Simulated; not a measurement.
**SnO2: biaxial against axial strain**

The task, for SnO2: map the energy over biaxial and axial strain.

Computed with an electronic-structure code (DFT r2SCAN, scalar-relativistic, plane waves, PAW, unless a step's input says otherwise).

## 1. The starting structure

It takes space group I4_1/amd (No. 141, tetragonal). Conventional cell: a = 3.999 Å, b = 3.999 Å, c = 10.204 Å, α = 90.00°, β = 90.00°, γ = 90.00°. Sn (site symmetry -4m2) has 6 O at 2.05 to 2.08 Å in its first shell of neighbours. Around O (site symmetry 2mm) lie 3 Sn at 2.05 to 2.08 Å.

As a file:

```xyz
6
Lattice="-1.9995 1.9995 5.1021 1.9995 -1.9995 5.1021 1.9995 1.9995 -5.1021" Properties=species:S:1:pos:R:3 pbc="T T T"
Sn    0.0000    1.9995    2.5510
Sn    0.0000    0.0000    0.0000
O     0.0000    0.0000    8.1263
O     0.0000    1.9995    4.6290
O     0.0000    0.0000    2.0779
O     0.0000    1.9995    0.4731
```

It goes back to an entry of the Materials Project, which need not be the stable form.

It is the result of an earlier relaxation at this level (volume 13.60 Å³/atom; gap on the mesh: 2.33 eV).

## 2. The reference cell

The reference gives a free energy of -14351.9134 eV, pressure 0.01 GPa, largest force 0.000 eV/Å and gap on the mesh 2.33 eV. It was computed beforehand with the settings of the runs below.

## 3. The scan: biaxial against axial strain

The cell is strained by p along both x and y and by q along z, with fractional coordinates fixed.

## 4. Point p = -0.080, q = -0.080

The input, input.yaml:

```yaml
crystal:
  lattice:
    - [-1.8395799888, 1.8395799888, 4.6939183503]
    - [1.8395799888, -1.8395799888, 4.6939183503]
    - [1.8395799888, 1.8395799888, -4.6939183503]
  atoms:
    - { symbol: Sn, position: [0.75, 0.25, 0.5] }
    - { symbol: Sn, position: [0.0, 0.0, 0.0] }
    - { symbol: O, position: [0.7963663283, 0.7963663283, 0.0] }
    - { symbol: O, position: [0.9536336717, 0.4536336717, 0.5] }
    - { symbol: O, position: [0.2036336717, 0.2036336717, 0.0] }
    - { symbol: O, position: [0.5463663283, 0.0463663283, 0.5] }
basis:
  ecutwfc: 500
kpoints:
  mp_grid: { grid: [10, 10, 10] }
hamiltonian:
  xc: r2scan
scf:
  occupations: { method: gaussian, width: 0.05 }
output:
  forces: true
  stress: true
  eigenvalues: true
```

The run is started by

```console
dft run input.yaml --threads 2 --pin off --max-ram 5120MiB --backend cpu --events-out ev --progress --plain --runs-dir out
```

Standard output, cut to the lines that bear on the results:

```text
Warning: RAYON_NUM_THREADS=2 ignored (pool sized by the plan → 2); use --threads N
[...]
Pseudopotentials: kind: paw
Pseudopotential: Sn, paw, valence charge 14, recommended cutoff 500 eV (meta_gga), Sn.paw
Pseudopotential: O, paw, valence charge 6, recommended cutoff 500 eV (meta_gga), O.paw
Functional definition: r2SCAN
[...]
Crystal: 6 atoms, lattice volume = 63.538 Å³
Basis set: ecut = 500 eV, 1621 PW (Γ), FFT grids on a1+a3, a2+a3, a3, exchange–correlation on 108×108×160 points (64 copies of the dense FFT grid, shifted against one another)
Bands: 32, of which v1, the nominal top of the filled ones, is band 26 counted from 1 (25 counted from 0)
Symmetry: 16 space group operations
Space group: I41/amd (ITA 141), of the structure as read, at distance tolerance 4.0e-5 Å
k-points: 102 of 1000
[...]
SCF iter   1: F=—  HF=-14347.951630 eV  |F-HF|=—  |Δ(HF+E_count)|=         —  Δρ=1.16e-2  dr2=5.24e-2  dr2_τ=5.81e-1  ethr=1.77e-3  ⟨swp⟩=6.5  Hψ=15402  notcnv=0  defer=12
[...]
SCF iter   7: F=-14348.165988 eV  HF=-14348.165988 eV  |F-HF|=1.06e-8  |Δ(HF+E_count)|=   2.17e-7  Δρ=6.47e-6  dr2=2.11e-8  dr2_τ=2.83e-9  ethr=1.92e-10  ⟨swp⟩=8.4  Hψ=16446  notcnv=0
[...]
SCF converged after 7 iterations
Free energy (F): -14348.165988 eV
[...]
E sigma→0 (E₀):  -14348.165988 eV
Fermi energy:    13.002560 eV
[...]
--- Forces (eV/Å), atoms counted from 1 ---
  atom   1  Sn     0.00000000     0.00000000    -0.00000000
  atom   2  Sn    -0.00000000     0.00000000     0.00000000
  atom   3  O     -0.00000000     0.00000000    -2.36181114
  atom   4  O      0.00000000     0.00000000     2.36181114
  atom   5  O     -0.00000000     0.00000000     2.36181114
  atom   6  O      0.00000000     0.00000000    -2.36181114
[...]
--- Stress (GPa, compression-positive) ---
       79.099060      -0.000000      -0.000000
       -0.000000      79.099060       0.000000
       -0.000000      -0.000000      92.914376
  P = ⅓ Tr σ = 83.7042 GPa (837.042 kbar)
--- Band table (eV; the first three rows and the last of 102) ---
[...]
```

Run time: 13 s. Hardware: 2 threads of Arm Neoverse V2, shared host; peak memory 0.58 GiB.

## 5. At p = -0.080, q = 0.000

input.yaml, as its differences from that of step 4:

```diff
@@ -2,5 +2,5 @@
   lattice:
-    - [-1.8395799888, 1.8395799888, 4.6939183503]
-    - [1.8395799888, -1.8395799888, 4.6939183503]
-    - [1.8395799888, 1.8395799888, -4.6939183503]
+    - [-1.8395799888, 1.8395799888, 5.1020851634]
+    - [1.8395799888, -1.8395799888, 5.1020851634]
+    - [1.8395799888, 1.8395799888, -5.1020851634]
   atoms:
@@ -24 +24,5 @@
   eigenvalues: true
+  write_density: true
+  write_potential: true
+  elf: true
+  volumetric_format: npy
```

The run is started by

```console
dft run input.yaml --threads 2 --pin off --max-ram 5120MiB --backend cpu --events-out ev --progress --plain --runs-dir out
```

Standard output:

```text
[... 35 lines left out ...]
SCF 1 converged in 7 iterations: F = -14350.119799 eV  dr2 = 5.76e-9
SCF converged after 7 iterations
Free energy (F): -14350.119799 eV
Harris-Foulkes:  -14350.119799 eV  (|F-HF|=1.10e-9)
Internal energy: -14350.119799 eV  (E = F + TS)
E sigma→0 (E₀):  -14350.119799 eV
Fermi energy:    11.150719 eV
--- Per-component energies (eV) ---
  E_band       = -133.375224
  E_kinetic    = 1111.161085
  E_local      = -3214.856265  (includes V_loc(G=0)·N_el)
  E_nonlocal   = 135.906010
  E_hartree    = 1675.796913
  E_xc         = -1041.772935
  E_vxc        = -630.815809  (∫ρ·V_xc dr)
  E_paw        = -8992.684495  (= ΣΔE_a)
  E_vpaw       = -925.854153  (= ΣTr[D̂ρ^β])
  E_aug_tail   = 0.004247  (compensation charges beyond the density's cutoff)
  E_vtau       = 39.482883  (kinetic-family band-sum trace: ∫τ·v_τ [+ j·A + Jᵃ·Aᵃ] dr)
  E_ewald      = -4025.017235
  E_core_change = 1.342876  (= ΣΔE_core)
  E_smearing   = -0.000000  (= −TS)
  E_closure    = 0.000000  (closes the sum)
  Σ components = -14350.119799   (vs F -14350.119799, Δ=0.00e0)
--- Forces (eV/Å), atoms counted from 1 ---
  atom   1  Sn     0.00000000    -0.00000000     0.00000000
  atom   2  Sn     0.00000000     0.00000000     0.00000000
  atom   3  O      0.00000000     0.00000000     0.42425775
  atom   4  O      0.00000000     0.00000000    -0.42425775
  atom   5  O      0.00000000     0.00000000    -0.42425775
  atom   6  O      0.00000000     0.00000000     0.42425775
  max |Σ_I F_I| component: 2.78e-16 eV/Å
--- Stress (GPa, compression-positive) ---
       55.486912       0.000000       0.000000
        0.000000      55.486912      -0.000000
       -0.000000       0.000000      28.850727
  P = ⅓ Tr σ = 46.6082 GPa (466.082 kbar)
--- Band table (eV; the first three rows and the last of 102) ---
  k-point 0: bands = ["-12.6262", "-12.3388", "-12.2669", "-11.4750", "-10.7125", "-10.6262", "-10.6262", "-10.4084", "-10.4084", "-10.2993", "-10.2471", "-6.7841", "-6.7627", "-5.5506", "3.8463", "3.8463", "4.4741", "4.6116", "4.9675", "4.9675", "7.3815", "8.2189", "8.2189", "8.2559", "8.4418", "8.4418", "13.0941", "17.3008", "19.7903", "19.8582", "19.9084", "22.8079"]
  k-point 1: bands = ["-12.5458", "-12.2613", "-12.2205", "-11.4177", "-10.7420", "-10.6355", "-10.6156", "-10.4217", "-10.3175", "-10.3079", "-10.2516", "-6.9083", "-6.8134", "-5.8419", "2.8922", "3.8608", "4.2137", "4.5638", "5.5047", "5.9255", "7.5643", "7.7825", "8.0890", "8.2630", "8.2834", "8.5366", "13.7237", "17.4237", "19.8896", "19.8981", "20.1138", "22.6797"]
  k-point 2: bands = ["-12.3104", "-12.0968", "-12.0345", "-11.3436", "-10.7029", "-10.6646", "-10.5835", "-10.4580", "-10.3302", "-10.2975", "-10.0544", "-7.3160", "-6.9195", "-6.5674", "1.7531", "3.5408", "3.6286", "5.1520", "6.4896", "6.9487", "7.1471", "7.6802", "7.7946", "7.9223", "8.4912", "8.7027", "15.0817", "17.8348", "19.9130", "19.9960", "20.8080", "21.7080"]
  k-point 101: bands = ["-12.6773", "-12.6773", "-11.6807", "-11.6807", "-10.6877", "-10.6877", "-10.3403", "-10.3403", "-10.2732", "-10.2732", "-9.5050", "-9.5050", "-5.3627", "-5.3627", "3.3729", "3.3729", "5.6555", "5.6555", "5.7421", "5.7421", "6.2626", "6.2626", "7.7930", "7.7930", "8.5988", "8.5988", "15.9143", "15.9143", "17.5518", "17.5518", "23.5421", "23.5421"]
```

Wall time 20 s (2 threads of Arm Neoverse V2, shared host); peak memory 0.89 GiB.

Axes a, b and c in the maps are those of this run's conventional cell (a, b, c = 3.679, 3.679, 10.204 Å).

Density in a lattice plane of the grid's cell (edges 3.68 and 10.20 Å, at 0.000 of the third edge), which holds Sn and O.

Values in e/Å³, 12 rows by 6 columns:
```
 1.09  0.44  1.19  4.86  1.19  0.44
 4.88  1.18  0.44  1.09  0.44  1.18
 3.40  1.09  3.15 17.13  3.16  1.10
 0.09  0.10  0.39  1.09  0.39  0.10
 0.02  0.09  1.15  4.86  1.15  0.09
 0.02  0.08  0.83  3.39  0.83  0.08
 0.02  0.02  0.05  0.09  0.05  0.02
 0.09  0.05  0.02  0.02  0.02  0.05
 3.40  0.83  0.08  0.02  0.08  0.83
 4.88  1.15  0.09  0.02  0.09  1.15
 1.09  0.39  0.10  0.09  0.10  0.39
17.20  3.15  1.09  3.39  1.09  3.15
```
Columns run along the first of these edges and rows up along the second, over one cell in 6 and 12 even steps from the bottom left corner. Atoms in the plane (fractional): Sn at (0.50, 0.75), Sn at (0.00, 0.00), O at (0.00, 0.80), O at (0.50, 0.95), O at (0.00, 0.20), O at (0.50, 0.55).

ELF in the same plane.

Ten even steps from ' ' (0.00) to '@' (0.81):
```
  ..==@@--@@==..
::..::%%@@%%::..
@@%%::::::::::%%
--@@==..  ..==@@
@@@@::      ::@@
##==::..  ..::==
    ..::::::..  
  ..**@@@@@@**..
  ::%%@@--@@%%::
    **@@@@@@**  
    ..++##++..  
                
                
##++..      ..++
@@@@**      **@@
--@@%%::  ::%%@@
@@@@**..  ..**@@
::::..      ..::
  ..::==##==::..
    ::@@@@@@::  
```
Columns run along the first of these edges and rows up along the second, over one cell in 8 and 20 even steps from the bottom left corner. Atoms in the plane (fractional): Sn at (0.50, 0.75), Sn at (0.00, 0.00), O at (0.00, 0.80), O at (0.50, 0.95), O at (0.00, 0.20), O at (0.50, 0.55).

Both are smooth fields of the valence electrons: close to the nuclei they are not physical.

The highest ELF values outside the cores: 0.84 in the shell around O, 0.6 Å from O; 0.84 beside O, off the lines to its neighbours, 0.7 Å from O.

## 6. p = -0.080, q = 0.080

input.yaml, as its differences from that of step 5:

```diff
@@ -2,5 +2,5 @@
   lattice:
-    - [-1.8395799888, 1.8395799888, 5.1020851634]
-    - [1.8395799888, -1.8395799888, 5.1020851634]
-    - [1.8395799888, 1.8395799888, -5.1020851634]
+    - [-1.8395799888, 1.8395799888, 5.5102519765]
+    - [1.8395799888, -1.8395799888, 5.5102519765]
+    - [1.8395799888, 1.8395799888, -5.5102519765]
   atoms:
@@ -24,5 +24 @@
   eigenvalues: true
-  write_density: true
-  write_potential: true
-  elf: true
-  volumetric_format: npy
```

The run is started by

```console
dft run input.yaml --threads 2 --pin off --max-ram 5120MiB --backend cpu --events-out ev --progress --plain --runs-dir out
```

Standard output, cut to the lines that bear on the results:

```text
Warning: RAYON_NUM_THREADS=2 ignored (pool sized by the plan → 2); use --threads N
[...]
[... 4 set-up lines as earlier in the session ...]
[...]
Crystal: 6 atoms, lattice volume = 74.588 Å³
Basis set: ecut = 500 eV, 1873 PW (Γ), FFT grids on a1+a3, a2+a3, a3, exchange–correlation on 108×108×180 points (64 copies of the dense FFT grid, shifted against one another)
Bands: 32, of which v1, the nominal top of the filled ones, is band 26 counted from 1 (25 counted from 0)
[... 1 set-up line as earlier in the session ...]
Space group: I41/amd (ITA 141), of the structure as read, at distance tolerance 4.2e-5 Å
k-points: 102 of 1000
[...]
SCF iter   1: F=—  HF=-14350.434689 eV  |F-HF|=—  |Δ(HF+E_count)|=         —  Δρ=1.14e-2  dr2=7.18e-2  dr2_τ=3.83e-1  ethr=1.77e-3  ⟨swp⟩=6.4  Hψ=14700  notcnv=0  defer=9
[...]
SCF iter   7: F=-14350.569748 eV  HF=-14350.569748 eV  |F-HF|=3.39e-8  |Δ(HF+E_count)|=   7.32e-8  Δρ=8.21e-6  dr2=5.16e-8  dr2_τ=3.00e-9  ethr=1.92e-10  ⟨swp⟩=8.5  Hψ=14113  notcnv=0
[...]
SCF converged after 7 iterations
Free energy (F): -14350.569748 eV
[...]
E sigma→0 (E₀):  -14350.569748 eV
Fermi energy:    9.537028 eV
[...]
--- Forces (eV/Å), atoms counted from 1 ---
  atom   1  Sn     0.00000000    -0.00000000    -0.00000000
  atom   2  Sn     0.00000000     0.00000000     0.00000000
  atom   3  O     -0.00000000     0.00000000     1.49728785
  atom   4  O      0.00000000    -0.00000000    -1.49728785
  atom   5  O     -0.00000000     0.00000000    -1.49728785
  atom   6  O      0.00000000     0.00000000     1.49728785
[...]
--- Stress (GPa, compression-positive) ---
       37.770569      -0.000000       0.000000
       -0.000000      37.770569      -0.000000
        0.000000      -0.000000       1.380866
  P = ⅓ Tr σ = 25.6407 GPa (256.407 kbar)
--- Band table (eV; the first three rows and the last of 102) ---
[...]
```

It took 16 s on 2 threads of Arm Neoverse V2, shared host; peak memory 0.62 GiB.

(Continued in part 2 of 2.)
